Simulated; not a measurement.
# LiBr+ (doublet): wave-function methods side by side at distance Br1–Li2 = 4.070 Å, cc-pVDZ

Aim: climb from Hartree-Fock through coupled cluster and multireference methods for LiBr+ (doublet) at one geometry and basis, and see what each rung misses.

The runs use an electronic-structure code, Gaussian basis; cc-pVDZ, core rule «outside noble gas», up to 15 orbitals frozen.

To be run: UHF; CCSD(T) on ROHF; CCSD(T) on UHF; BCCD(T) on ROHF; CISD; CCSDT(Q) on ROHF; CCSDT(Q) on UHF; CASSCF and MRCISD+Q, 3 electrons in 3 orbitals; CASSCF and NEVPT2, 3 electrons in 3 orbitals; Full CI.

67 further runs of the same task are left out: 52 for a known fault of the program, 10 that didn't finish, 5 set aside as unsound or not needed.

### 1 What is computed

The geometry derives from a PBE0/def2-TZVP stationary point (not a proven minimum). One bond is set to the value named and the two fragments are kept rigid. No spin-orbit coupling is included. The filled d shell of Br may be among the frozen orbitals whatever the setting's name suggests; the logs give the count.

2 atoms, charge 1, spin multiplicity 2.

Atoms are counted from 1 here; the program's logs count them from 0.

No contacts short enough for the rule that draws bonds.

In the tables R marks a restricted open-shell determinant and U an unrestricted one; 'pair' is the active space of 3 electrons in 3 orbitals; energies count from the table's Hartree-Fock row.

### 2 UHF

in.yaml

```yaml
crystal:
  periodic: [false, false, false]
  atoms:
    - {symbol: Br, position_ang: [0.000000, 0.000000, 0.000000]}
    - {symbol: Li, position_ang: [0.000000, 0.000000, 4.070000]}
basis:
  gaussian: {orbitals: cc-pVDZ}
total_charge: 1
magnetization: {spin_polarized: true, initial_magnetization: 1}
hamiltonian: {xc: hf}
output: {orbitals: {seedname: orbitals}}
```

The run is started by

```sh
dft run in.yaml --threads 1 --pin off --events-out ev --progress --plain --max-ram 2393MiB
```

Standard output:

```text
Functional definition: HF
  name "HF"
  cite "Fock, Z. Phys. 61, 126 (1930) doi:10.1007/BF01340294"
  parent pbe
  exchange = exact_x
  correlation = 0
445 factors; integrals over basis functions are off by at most 5.1e-4 eV
mean field evaluation 1: about -70194.0760 eV, gradient 1.1e1 eV
mean field evaluation 2: about -70194.0784 eV, gradient 1.1e1 eV
mean field evaluation 4: about -70194.7870 eV, gradient 5.4e-1 eV
mean field evaluation 8: about -70194.7908 eV, gradient 4.7e-4 eV
mean field evaluation 16: about -70194.6917 eV, gradient 2.4e-1 eV
mean field evaluation 32: about -70194.6103 eV, gradient 1.5e0 eV
mean field -70194.79080654 eV, -2579.6109824021 hartree, gradient 9.0e-6 eV, S^2 0.755922; 3 other end points of the search recorded, 0 dependent functions left out
reference -70194.79080654 eV, -2579.6109824021 hartree; 19, 18 occupied and 22, 23 virtual orbitals, 445 factors
Total energy: -70194.79080654 eV, -2579.6109824021 hartree
```

Wall time 0.84 s (1 thread of Arm Neoverse V1, shared host).

From the report: ⟨S²⟩ of the determinant 0.756 (pure doublet: 0.75).

### 3 CCSD(T) on ROHF

in.yaml

```yaml
crystal:
  periodic: [false, false, false]
  atoms:
    - {symbol: Br, position_ang: [0.000000, 0.000000, 0.000000]}
    - {symbol: Li, position_ang: [0.000000, 0.000000, 4.070000]}
basis:
  gaussian: {orbitals: cc-pVDZ}
total_charge: 1
magnetization: {spin_polarized: false, initial_magnetization: 1}
correlation: {method: ccsd_t, electrons: outside_noble_gas}
```

Same command.

Standard output, cut to the lines that bear on the results:

```text
Functional definition: HF
  name "HF"
  cite "Fock, Z. Phys. 61, 126 (1930) doi:10.1007/BF01340294"
  parent pbe
[...]
445 factors; integrals over basis functions are off by at most 5.1e-4 eV
[...]
mean field -70194.69506388 eV, -2579.6074639242 hartree, gradient 4.4e-6 eV, S^2 0.750000; 9 other end points of the search recorded, 0 dependent functions left out
[...]
determinant -70194.69506388 eV, -2579.6074639242 hartree, with singles and doubles -70197.70148341 eV, -2579.7179478044 hartree
determinant -70194.46419019 eV, -2579.5989794729 hartree, with singles and doubles -70197.47165568 eV, -2579.7095017911 hartree
determinant -70194.69506388 eV, -2579.6074639242 hartree, with singles and doubles -70197.70411004 eV, -2579.7180443310 hartree
determinant -70194.46419019 eV, -2579.5989794729 hartree, with singles and doubles -70197.47366135 eV, -2579.7095754979 hartree
15 core orbitals not correlated: weight in the atoms' cores, before any rotation towards them, 1.000 or more for the frozen orbitals, at most 0.000 for the correlated occupied ones
reference -70194.69506388 eV, -2579.6074639242 hartree; 4, 3 occupied and 22, 23 virtual orbitals, 445 factors
second order -2.57254024 eV of doubles, -0.06523782 eV of singles
cycle   1  -3.00904605 eV  change    1.1e-7 eV  update   1.2e-6
perturbative correction -0.02709412 eV, -0.0009956906 hartree
Total energy: -70197.73120405 eV, -2579.7190400176 hartree
```

Wall time 2.5 s (1 thread of Arm Neoverse V1, shared host).

From the report: correlation -3.0361 eV; T1 0.012; largest double amplitude 0.05.

### 4 CCSD(T) on UHF

Edit in.yaml of step 3 so:

```diff
@@ -8,3 +8,3 @@
 total_charge: 1
-magnetization: {spin_polarized: false, initial_magnetization: 1}
+magnetization: {spin_polarized: true, initial_magnetization: 1}
 correlation: {method: ccsd_t, electrons: outside_noble_gas}
```

Launched as before.

Standard output, cut to the lines that bear on the results:

```text
Functional definition: HF
  name "HF"
  cite "Fock, Z. Phys. 61, 126 (1930) doi:10.1007/BF01340294"
  parent pbe
[...]
445 factors; integrals over basis functions are off by at most 5.1e-4 eV
[...]
mean field -70194.79080654 eV, -2579.6109824021 hartree, gradient 3.3e-6 eV, S^2 0.755922; 9 other end points of the search recorded, 0 dependent functions left out
determinant -70194.79080654 eV, -2579.6109824021 hartree, with singles and doubles -70197.70598654 eV, -2579.7181132911 hartree
determinant -70194.55743042 eV, -2579.6024059879 hartree, with singles and doubles -70197.47552445 eV, -2579.7096439656 hartree
determinant -70194.79080654 eV, -2579.6109824021 hartree, with singles and doubles -70197.70825920 eV, -2579.7181968101 hartree
determinant -70194.55743042 eV, -2579.6024059879 hartree, with singles and doubles -70197.47773702 eV, -2579.7097252763 hartree
15 core orbitals not correlated: weight in the atoms' cores, before any rotation towards them, 1.000 or more for the frozen orbitals, at most 0.000 for the correlated occupied ones
reference -70194.79080654 eV, -2579.6109824021 hartree; 4, 3 occupied and 22, 23 virtual orbitals, 445 factors
second order -2.52900546 eV of doubles, -0.00000000 eV of singles
cycle   1  -2.91745260 eV  change    6.7e-8 eV  update   1.2e-6
perturbative correction -0.02538393 eV, -0.0009328422 hartree
Total energy: -70197.73364307 eV, -2579.7191296498 hartree
```

It took 2.2 s on 1 thread of Arm Neoverse V1, shared host.

From the report: ⟨S²⟩ of the determinant 0.756 (pure doublet: 0.75); correlation -2.9428 eV; T1 0.006; largest double amplitude 0.05.

### 5 BCCD(T) on ROHF

Edit in.yaml of step 4 so:

```diff
@@ -8,3 +8,3 @@
 total_charge: 1
-magnetization: {spin_polarized: true, initial_magnetization: 1}
-correlation: {method: ccsd_t, electrons: outside_noble_gas}
+magnetization: {spin_polarized: false, initial_magnetization: 1}
+correlation: {method: bccd_t, electrons: outside_noble_gas}
```

Same command.

Standard output, cut to the lines that bear on the results:

```text
Functional definition: HF
  name "HF"
  cite "Fock, Z. Phys. 61, 126 (1930) doi:10.1007/BF01340294"
  parent pbe
[...]
445 factors; integrals over basis functions are off by at most 5.1e-4 eV
[...]
mean field -70194.69506388 eV, -2579.6074639242 hartree, gradient 4.4e-6 eV, S^2 0.750000; 9 other end points of the search recorded, 0 dependent functions left out
[...]
determinant -70194.69506388 eV, -2579.6074639242 hartree, with singles and doubles -70197.70148341 eV, -2579.7179478044 hartree
determinant -70194.46419019 eV, -2579.5989794729 hartree, with singles and doubles -70197.47165568 eV, -2579.7095017911 hartree
determinant -70194.69506388 eV, -2579.6074639242 hartree, with singles and doubles -70197.70411004 eV, -2579.7180443310 hartree
determinant -70194.46419019 eV, -2579.5989794729 hartree, with singles and doubles -70197.47366135 eV, -2579.7095754979 hartree
15 core orbitals not correlated: weight in the atoms' cores, before any rotation towards them, 1.000 or more for the frozen orbitals, at most 0.000 for the correlated occupied ones
reference -70194.69506388 eV, -2579.6074639242 hartree; 4, 3 occupied and 22, 23 virtual orbitals, 445 factors
second order -2.57254024 eV of doubles, -0.06523782 eV of singles
cycle   1  -3.01044822 eV  change   -1.4e-3 eV  update   7.3e-4
[...]
cycle   6  -3.01011653 eV  change   -1.2e-6 eV  update   4.0e-6
perturbative correction -0.02615050 eV, -0.0009610131 hartree
Total energy: -70197.73133091 eV, -2579.7190446795 hartree
```

Wall time 2.6 s (1 thread of Arm Neoverse V1, shared host).

From the report: correlation -3.0363 eV; largest double amplitude 0.05.

### 6 CISD

Edit in.yaml of step 5 so:

```diff
@@ -9,2 +9,2 @@
 magnetization: {spin_polarized: false, initial_magnetization: 1}
-correlation: {method: bccd_t, electrons: outside_noble_gas}
+correlation: {active_space: {ras: {orbitals: [3, 1, 22], electrons: 7, max_holes: 2, max_particles: 2}, fixed_orbitals: true}}
```

Launched as before.

Standard output:

```text
Functional definition: HF
  name "HF"
  cite "Fock, Z. Phys. 61, 126 (1930) doi:10.1007/BF01340294"
  parent pbe
  exchange = exact_x
  correlation = 0
445 factors; integrals over basis functions are off by at most 5.1e-4 eV
mean field evaluation 1: about -70194.0952 eV, gradient 1.4e1 eV
mean field evaluation 2: about -70194.0972 eV, gradient 1.4e1 eV
mean field evaluation 4: about -70194.6928 eV, gradient 3.9e-1 eV
mean field evaluation 8: about -70194.6951 eV, gradient 5.1e-4 eV
mean field evaluation 16: about -70194.6951 eV, gradient 1.3e-6 eV
mean field evaluation 32: about -70194.4845 eV, gradient 2.5e-1 eV
mean field -70194.69506388 eV, -2579.6074639242 hartree, gradient 4.4e-6 eV, S^2 0.750000; 9 other end points of the search recorded, 0 dependent functions left out
reference -70194.69506388 eV, -2579.6074639242 hartree; 19, 18 occupied and 22, 23 virtual orbitals, 445 factors
state -70197.61648387 eV, -2579.7148241288 hartree
Total energy: -70197.61648387 eV, -2579.7148241288 hartree
```

Wall time 1.4 s (1 thread of Arm Neoverse V1, shared host).

From the report: 3,204 determinants.

### 7 CCSDT(Q) on ROHF

Edit in.yaml of step 6 so:

```diff
@@ -9,2 +9,2 @@
 magnetization: {spin_polarized: false, initial_magnetization: 1}
-correlation: {active_space: {ras: {orbitals: [3, 1, 22], electrons: 7, max_holes: 2, max_particles: 2}, fixed_orbitals: true}}
+correlation: {method: ccsdt_q, electrons: outside_noble_gas}
```

The command is unchanged.

Standard output, cut to the lines that bear on the results:

```text
Functional definition: HF
  name "HF"
  cite "Fock, Z. Phys. 61, 126 (1930) doi:10.1007/BF01340294"
  parent pbe
[...]
731 factors; integrals over basis functions are off by at most 1.9e-7 eV
[...]
mean field -70194.69506438 eV, -2579.6074639426 hartree, gradient 1.9e-6 eV, S^2 0.750000; 9 other end points of the search recorded, 0 dependent functions left out
[...]
determinant -70194.69506438 eV, -2579.6074639426 hartree, with singles and doubles -70197.70148575 eV, -2579.7179478902 hartree
determinant -70194.46419096 eV, -2579.5989795009 hartree, with singles and doubles -70197.47165562 eV, -2579.7095017889 hartree
determinant -70194.69506438 eV, -2579.6074639426 hartree, with singles and doubles -70197.70411183 eV, -2579.7180443969 hartree
determinant -70194.46419096 eV, -2579.5989795009 hartree, with singles and doubles -70197.47366097 eV, -2579.7095754842 hartree
15 core orbitals not correlated: weight in the atoms' cores, before any rotation towards them, 1.000 or more for the frozen orbitals, at most 0.000 for the correlated occupied ones
reference -70194.69506438 eV, -2579.6074639426 hartree; 4, 3 occupied and 22, 23 virtual orbitals, 731 factors
second order -2.57253779 eV of doubles, -0.06523789 eV of singles
cycle   1  -2.94142199 eV  change   -3.0e-1 eV  update   3.3e-2
[...]
cycle  18  -3.04111195 eV  change   -3.2e-8 eV  update   1.6e-7
perturbative correction -0.00383673 eV, -0.0001409972 hartree
Total energy: -70197.74001306 eV, -2579.7193637427 hartree
```

It took 7.5 s on 1 thread of Arm Neoverse V1, shared host.

From the report: correlation -3.0449 eV; T1 0.012; largest double amplitude 0.05.

(Continued in part 2 of 2.)
